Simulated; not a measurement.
**HfGa5Co: where the electrons are**

For HfGa5Co at its listed geometry, this session asks how the density differs from that of free atoms, which states sit where and how the density follows a moved atom.

Program: an electronic-structure code. Level of theory: DFT PBEsol, scalar-relativistic, plane waves, PAW. These are calculated values, not measurements.

### Step 1. The structure to begin with

Symmetry: P4/mmm, No. 123, tetragonal system. Conventional cell: a = 4.096 Å, b = 4.096 Å, c = 6.524 Å, α = 90.00°, β = 90.00°, γ = 90.00°. Around Hf (site symmetry 4/mmm) lie 12 Ga at 2.85 to 2.90 Å and 2 Co at 3.26 Å. Ga (site symmetry 2mm) is surrounded by 2 Co at 2.42 Å and 1 Ga at 2.56 Å. Ga (site symmetry 4/mmm) is surrounded by 8 Ga at 2.85 Å and 4 Hf at 2.90 Å. Co (site symmetry 4/mmm) has 8 Ga at 2.42 Å as nearest neighbours.

Structure file:

```cif
data_structure
_symmetry_space_group_name_H-M 'P4/mmm'
_symmetry_Int_Tables_number 123
_cell_length_a 4.0962
_cell_length_b 4.0962
_cell_length_c 6.5240
_cell_angle_alpha 90.000
_cell_angle_beta 90.000
_cell_angle_gamma 90.000
_cell_volume 109.46
loop_
_atom_site_label
_atom_site_type_symbol
_atom_site_symmetry_multiplicity
_atom_site_Wyckoff_symbol
_atom_site_fract_x
_atom_site_fract_y
_atom_site_fract_z
_atom_site_occupancy
Hf1 Hf 1 a 0.00000 0.00000 0.00000 1
Ga1 Ga 4 i 0.00000 0.50000 0.30352 1
Ga2 Ga 1 c 0.50000 0.50000 0.00000 1
Co1 Co 1 b 0.00000 0.00000 0.50000 1
```

The structure comes from the Materials Project (structure only).

### Step 2. Self-consistent density

Input file input.yaml:

```yaml
crystal:
  lattice:
    - [4.09617121, 0.0, 0.0]
    - [0.0, 4.09617121, 0.0]
    - [0.0, 0.0, 6.52397661]
  atoms:
    - { symbol: Hf, position: [0.0, 0.0, 0.0] }
    - { symbol: Ga, position: [0.0, 0.5, 0.30351829] }
    - { symbol: Ga, position: [0.0, 0.5, 0.69648171] }
    - { symbol: Ga, position: [0.5, 0.0, 0.30351829] }
    - { symbol: Ga, position: [0.5, 0.0, 0.69648171] }
    - { symbol: Ga, position: [0.5, 0.5, 0.0] }
    - { symbol: Co, position: [0.0, 0.0, 0.5] }
basis:
  ecutwfc: 420
  fft_grid_basis: typed
kpoints:
  mp_grid: { grid: [8, 8, 6] }
hamiltonian:
  xc: pbesol
  pseudopotentials: { kind: paw }
scf:
  occupations: { method: gaussian, width: 0.05 }
output:
  forces: true
  stress: true
  eigenvalues: true
  bader: true
  write_density: true
  volumetric_format: npy
  elf: true
```

The run is started by

```bash
> dft run input.yaml --threads 2 --pin off --max-ram 4096MiB --backend cpu --events-out ev --progress --plain --runs-dir out
```

Log:

```text
Warning: RAYON_NUM_THREADS=2 ignored (pool sized by the plan → 2); use --threads N
Engine: dft, aarch64-unknown-linux-gnu
Pseudopotentials: kind: paw
Pseudopotential: Hf, paw, valence charge 26, recommended cutoff 420 eV (normal), Hf.paw
Pseudopotential: Ga, paw, valence charge 13, recommended cutoff 420 eV (normal), Ga.paw
Pseudopotential: Co, paw, valence charge 17, recommended cutoff 420 eV (normal), Co.paw
Functional definition: PBEsol
  exchange = pbesol_x
  correlation = pbesol_c
Crystal: 7 atoms, lattice volume = 109.463 Å³
Basis set: ecut = 420 eV, 2133 PW (Γ), exchange–correlation on 60×60×90 points (8 copies of the dense FFT grid, shifted against one another)
Bands: 65, of which v1, the nominal top of the filled ones, is band 54 counted from 1 (53 counted from 0)
Symmetry: 16 space group operations
Space group: P4/mmm (ITA 123), of the structure as read, at distance tolerance 4.8e-5 Å
k-points: 60 of 384
Non-local potential: Hf, projectors of the file, l = 0: 3, l = 1: 2, l = 2: 2, l = 3: 3
Non-local potential: Ga, projectors of the file, l = 0: 2, l = 1: 2, l = 2: 3, l = 3: 1
Non-local potential: Co, projectors of the file, l = 0: 3, l = 1: 2, l = 2: 3, l = 3: 1
PAW form: soft (Blöchl's): semilocal exchange-correlation on the pseudo side does not see the compensation charge
PAW frozen core: Hf, regenerated for the run's functional, and the local potential with it (the file was generated under x = pbe(κ = 0.804, μ = 0.2195149727645171), c = pbe(β = 0.06672455060314922))
PAW frozen core: Ga, regenerated for the run's functional, and the local potential with it (the file was generated under x = pbe(κ = 0.804, μ = 0.2195149727645171), c = pbe(β = 0.06672455060314922))
PAW frozen core: Co, regenerated for the run's functional, and the local potential with it (the file was generated under x = pbe(κ = 0.804, μ = 0.2195149727645171), c = pbe(β = 0.06672455060314922))
PAW one-centre angular grid: Hf, 590 points (default); XC on 64 Gauss nodes
PAW one-centre angular grid: Ga, 590 points (default); XC on 64 Gauss nodes
PAW one-centre angular grid: Co, 590 points (default); XC on 64 Gauss nodes
Initial density: superposition of atomic densities (neutral atoms: chi_scale 0, normalization atom), corrected by the library's trained network
Initial wavefunctions: pseudopotential atomic-orbital guess
Functional: x = pbesol(κ = 0.804, μ = 0.12345679012345678), c = pbesol(β = 0.046)
SCF iter   1: F=—  HF=-39409.879781 eV  |F-HF|=—  |Δ(HF+E_count)|=         —  Δρ=1.11e-2  dr2=1.03e-1  ethr=1.77e-3  ⟨swp⟩=5.9  Hψ=13019  notcnv=0  defer=15
preconditioner: auto → Kerker (q_TF=auto, 2.722 Å⁻¹)  [metal: Δε(μ)=0.017 eV  Ē_g=15.609 eV  σ=0.050 eV  W_gap=0.19  n_scr=36 (ndim 8)  ℏωp=35.1 eV  f_vac=0.010  D(μ)=3.32/eV (n_scr^D=20)]
SCF iter   2: F=—  HF=-39409.869861 eV  |F-HF|=—  |Δ(HF+E_count)|=   9.92e-3  Δρ=4.18e-3  dr2=2.14e-2  ethr=9.54e-5  ⟨swp⟩=2.0  Hψ=4980  notcnv=0  defer=167
SCF iter   3: F=—  HF=-39409.867660 eV  |F-HF|=—  |Δ(HF+E_count)|=   2.20e-3  Δρ=1.07e-3  dr2=3.15e-3  ethr=1.98e-5  ⟨swp⟩=1.8  Hψ=3947  notcnv=0  defer=167
SCF iter   4: F=—  HF=-39409.867093 eV  |F-HF|=—  |Δ(HF+E_count)|=   5.67e-4  Δρ=4.80e-4  dr2=8.78e-4  ethr=2.92e-6  ⟨swp⟩=2.0  Hψ=6035  notcnv=0  defer=167
SCF iter   5: F=—  HF=-39409.866895 eV  |F-HF|=—  |Δ(HF+E_count)|=   1.98e-4  Δρ=2.51e-4  dr2=1.02e-4  ethr=8.13e-7  ⟨swp⟩=2.9  Hψ=6475  notcnv=0  defer=167
SCF iter   6: F=—  HF=-39409.866905 eV  |F-HF|=—  |Δ(HF+E_count)|=   9.60e-6  Δρ=6.56e-5  dr2=1.04e-5  ethr=9.45e-8  ⟨swp⟩=2.0  Hψ=4895  notcnv=0  defer=167
SCF iter   7: F=—  HF=-39409.866908 eV  |F-HF|=—  |Δ(HF+E_count)|=   3.77e-6  Δρ=5.92e-5  dr2=5.36e-6  ethr=9.59e-9  ⟨swp⟩=2.8  Hψ=6929  notcnv=0  defer=167
SCF iter   8: F=—  HF=-39409.866906 eV  |F-HF|=—  |Δ(HF+E_count)|=   2.31e-6  Δρ=2.28e-5  dr2=1.15e-6  ethr=4.96e-9  ⟨swp⟩=2.0  Hψ=6841  notcnv=0  defer=167
SCF iter   9: F=-39409.866906 eV  HF=-39409.866906 eV  |F-HF|=7.33e-9  |Δ(HF+E_count)|=   5.35e-8  Δρ=8.47e-6  dr2=9.50e-8  ethr=9.26e-11  ⟨swp⟩=8.5  Hψ=19889  notcnv=0
SCF 1 converged in 9 iterations: F = -39409.866906 eV  dr2 = 9.50e-8
SCF converged after 9 iterations
Free energy (F): -39409.866906 eV
Harris-Foulkes:  -39409.866906 eV  (|F-HF|=7.33e-9)
Internal energy: -39409.861854 eV  (E = F + TS)
E sigma→0 (E₀):  -39409.864380 eV
Entropy (-TS):   -0.005052 eV (-0.722 meV/atom)
Fermi energy:    14.838240 eV
--- Per-component energies (eV) ---
  E_band       = -289.639139
  E_kinetic    = 1466.322188
  E_local      = -17303.316294  (includes V_loc(G=0)·N_el)
  E_nonlocal   = 1342.411377
  E_hartree    = 8043.173330
  E_xc         = -804.090623
  E_vxc        = -768.964707  (∫ρ·V_xc dr)
  E_paw        = -18031.000806  (= ΣΔE_a)
  E_vpaw       = -1112.421274  (= ΣTr[D̂ρ^β])
  E_aug_tail   = -0.000625  (compensation charges beyond the density's cutoff)
  E_ewald      = -14129.114802
  E_core_change = 5.754400  (= ΣΔE_core)
  E_smearing   = -0.005052  (= −TS)
  E_closure    = -0.000000  (closes the sum)
  Σ components = -39409.866906   (vs F -39409.866906, Δ=0.00e0)
--- Forces (eV/Å), atoms counted from 1 ---
  atom   1  Hf    -0.00000000     0.00000000     0.00000000
  atom   2  Ga    -0.00000000     0.00000000    -0.00380769
  atom   3  Ga     0.00000000     0.00000000     0.00380769
  atom   4  Ga     0.00000000     0.00000000    -0.00380769
  atom   5  Ga    -0.00000000     0.00000000     0.00380769
  atom   6  Ga    -0.00000000    -0.00000000    -0.00000000
  atom   7  Co     0.00000000     0.00000000     0.00000000
  max |Σ_I F_I| component: 6.94e-18 eV/Å
--- Stress (GPa, compression-positive) ---
       -1.120580       0.000000      -0.000000
        0.000000      -1.120580       0.000000
       -0.000000       0.000000      -0.825101
  P = ⅓ Tr σ = -1.0221 GPa (-10.221 kbar)
--- Band table (eV; the first three rows and the last of 60) ---
  k-point 0: bands = ["-79.6687", "-47.6225", "-43.1599", "-43.1599", "-43.0672", "-16.3354", "-16.3354", "-16.3111", "-0.5612", "-0.4892", "-0.4528", "-0.4428", "-0.4428", "-0.4225", "-0.4140", "-0.3739", "-0.3739", "-0.3624", "-0.2837", "-0.2536", "-0.2442", "-0.2324", "-0.2324", "-0.1882", "-0.1364", "-0.1364", "-0.1282", "-0.0929", "-0.0456", "-0.0456", "0.0010", "0.0115", "0.0409", "2.3590", "2.3590", "2.3711", "2.3832", "2.3857", "2.3857", "2.3891", "3.0078", "6.5154", "6.9570", "9.6401", "11.6847", "11.6847", "12.0458", "12.1713", "12.2037", "12.2037", "13.2847", "14.2804", "14.8310", "14.8310", "15.6882", "15.9885", "16.3360", "16.4160", "16.7729", "16.7729", "17.6876", "19.1446", "19.4454", "19.4454", "19.7042"]
  k-point 1: bands = ["-79.6687", "-47.6225", "-43.1599", "-43.1599", "-43.0672", "-16.3354", "-16.3354", "-16.3112", "-0.5503", "-0.4850", "-0.4704", "-0.4704", "-0.4390", "-0.4213", "-0.4204", "-0.3751", "-0.3358", "-0.3358", "-0.2816", "-0.2654", "-0.2568", "-0.2341", "-0.2341", "-0.1743", "-0.1334", "-0.1334", "-0.1288", "-0.1006", "-0.0576", "-0.0576", "0.0010", "0.0115", "0.0478", "2.3590", "2.3590", "2.3710", "2.3832", "2.3857", "2.3857", "2.3891", "3.1150", "5.6174", "7.9965", "9.6894", "11.7172", "11.7172", "11.7986", "12.1193", "12.1781", "12.1781", "13.2852", "14.5563", "14.7434", "14.7434", "14.8916", "15.9867", "16.4278", "16.5935", "16.9082", "16.9082", "18.0425", "19.1013", "19.3447", "19.3447", "19.7023"]
  k-point 2: bands = ["-79.6687", "-47.6225", "-43.1599", "-43.1599", "-43.0672", "-16.3354", "-16.3354", "-16.3115", "-0.5201", "-0.5007", "-0.5007", "-0.4732", "-0.4362", "-0.4350", "-0.4008", "-0.3908", "-0.2942", "-0.2843", "-0.2843", "-0.2830", "-0.2777", "-0.2291", "-0.2291", "-0.1543", "-0.1302", "-0.1302", "-0.1299", "-0.1122", "-0.0872", "-0.0872", "0.0010", "0.0115", "0.0594", "2.3590", "2.3590", "2.3710", "2.3831", "2.3858", "2.3858", "2.3891", "3.4360", "4.7006", "9.3116", "9.8091", "11.3829", "11.7476", "11.8045", "11.8045", "12.1019", "12.1019", "13.2863", "13.9477", "14.6066", "14.6066", "14.9506", "15.9832", "16.4601", "17.0778", "17.0778", "17.2420", "18.1752", "18.3477", "19.5043", "19.5043", "19.8966"]
  k-point 59: bands = ["-79.6687", "-47.6215", "-43.1602", "-43.1602", "-43.0671", "-16.3682", "-16.3682", "-16.3036", "-0.4383", "-0.4383", "-0.4199", "-0.3965", "-0.3965", "-0.3962", "-0.3780", "-0.3496", "-0.3189", "-0.3106", "-0.3106", "-0.2579", "-0.2579", "-0.2399", "-0.2346", "-0.2321", "-0.2255", "-0.2255", "-0.1534", "-0.1147", "-0.1147", "-0.0789", "-0.0449", "0.0040", "0.0040", "2.3596", "2.3596", "2.3814", "2.3834", "2.3834", "2.3850", "2.3869", "7.3265", "7.4706", "7.4706", "8.5704", "8.5704", "9.4528", "9.5995", "10.2154", "12.9366", "12.9366", "12.9942", "13.0788", "13.0788", "13.3681", "13.6924", "15.5099", "16.3423", "16.8955", "17.3932", "17.3932", "18.0639", "19.3653", "20.6724", "20.9251", "21.0955"]
--- Bader charges: 7 sites ---
  site symbol  charge [e]  shift [e]
     0     Hf      1.2201     0.0000
     1     Ga     -0.0599     0.0003
     2     Ga     -0.0599     0.0003
     3     Ga     -0.0599     0.0003
     4     Ga     -0.0599     0.0003
     5     Ga     -0.4332     0.0000
     6     Co     -0.5474     0.0013
  estimated error of the sums over rays = 8.5e-4 e
```

Wall time 79 s (2 threads of Arm Neoverse N1, shared host); peak memory 0.64 GiB.

### Step 3. Density, ELF and deformation density

Density in a lattice plane of the grid's cell (edges 4.10 and 6.52 Å, at 0.000 of the third edge), which holds Hf and Ga and Co.

Values in e/Å³, 12 rows by 8 columns:
```
 9.90  3.44  0.36  0.18  0.18  0.18  0.36  3.44
 0.40  0.28  0.24  0.37  0.46  0.37  0.24  0.28
 0.17  0.19  0.35  2.03 14.09  2.03  0.35  0.19
 0.33  0.29  0.42  3.63 34.28  3.63  0.42  0.29
 5.38  1.55  0.41  0.52  0.94  0.52  0.41  1.55
55.97  7.64  0.48  0.31  0.30  0.31  0.48  7.64
 5.38  1.55  0.41  0.52  0.94  0.52  0.41  1.55
 0.33  0.29  0.42  3.63 34.28  3.63  0.42  0.29
 0.17  0.19  0.35  2.03 14.09  2.03  0.35  0.19
 0.40  0.28  0.24  0.37  0.46  0.37  0.24  0.28
 9.90  3.44  0.36  0.18  0.18  0.18  0.36  3.44
35.44 11.78  0.68  0.14  0.14  0.14  0.68 11.78
```
Columns run along the first of these edges and rows up along the second, over one cell in 8 and 12 even steps from the bottom left corner. Atoms in the plane (fractional): Hf at (0.00, 0.00), Ga at (0.50, 0.30), Ga at (0.50, 0.70), Co at (0.00, 0.50).

ELF in the same plane.

Ten even steps from '0' (0.03) to '9' (0.92):
```
8985112333211589
7752123444321257
2211233333332112
0113432212234311
2334331000133433
2234320020023432
1123321000123321
3212332212233212
9741243333342147
9962245444542269
9741243333342147
3212332212233212
1123321000123321
2234320020023432
2334331000133433
0113432212234311
2211233333332112
7752123444321257
8985112333211589
7886201222102688
```
Columns run along the first of these edges and rows up along the second, over one cell in 16 and 20 even steps from the bottom left corner. Atoms in the plane (fractional): Hf at (0.00, 0.00), Ga at (0.50, 0.30), Ga at (0.50, 0.70), Co at (0.00, 0.50).

Both are smooth fields of the valence electrons: close to the nuclei they are not physical.

Outside the cores ELF peaks at 0.48 between the atoms, 1.4 Å from Ga; 0.46 on the Ga–Ga line, 1.5 Å from Ga.

The reference for the deformation density is the superposition of neutral spherical atoms (taken from a run stopped after its first cycle, not shown).

Deformation density: the crystal less neutral atoms. These are valence pseudo-densities (PAW): inside the atomic spheres they are not the true ones.

Deformation density in a lattice plane of the grid's cell (edges 4.10 and 6.52 Å, at 0.000 of the third edge), which holds Hf and Ga and Co.

Ten even steps from ' ' (-336.43 × 10⁻³ e/Å³) to '@' (311.38 × 10⁻³ e/Å³):
```
--==++======++++++++++======++==
========++++++++++++++++++======
======++++++++++++++++++++++====
====++++++++==========++++++++==
++++++++++==============++++++++
++++++++++==--**@@**--==++++++++
++++++++++++--==++==--++++++++++
**++++++**++==========++**++++++
**++++++****++++++++++****++++++
::--++++******++++++******++++--
**++++++****++++++++++****++++++
**++++++**++==========++**++++++
++++++++++++--==++==--++++++++++
++++++++++==--**@@**--==++++++++
++++++++++==============++++++++
====++++++++==========++++++++==
======++++++++++++++++++++++====
========++++++++++++++++++======
--==++======++++++++++======++==
  ::========++++++++++========::
```
Columns run along the first of these edges and rows up along the second, over one cell in 16 and 20 even steps from the bottom left corner. Atoms in the plane (fractional): Hf at (0.00, 0.00), Ga at (0.50, 0.30), Ga at (0.50, 0.70), Co at (0.00, 0.50).

- Co–Ga (2.42 Å): Δρ is +0.06 e/Å³ at the midpoint.
- Ga–Ga (2.56 Å): Δρ is +0.04 e/Å³ at the midpoint.
- Ga–Hf (2.85 Å): Δρ is +0.01 e/Å³ at the midpoint.
- The rearranged charge, half the integral of |Δρ|, is about 0.20 e an atom.
- Bader charges: Hf +1.22, Ga −0.43 to −0.06 and Co −0.55 e.

(Continued in part 2 of 2.)
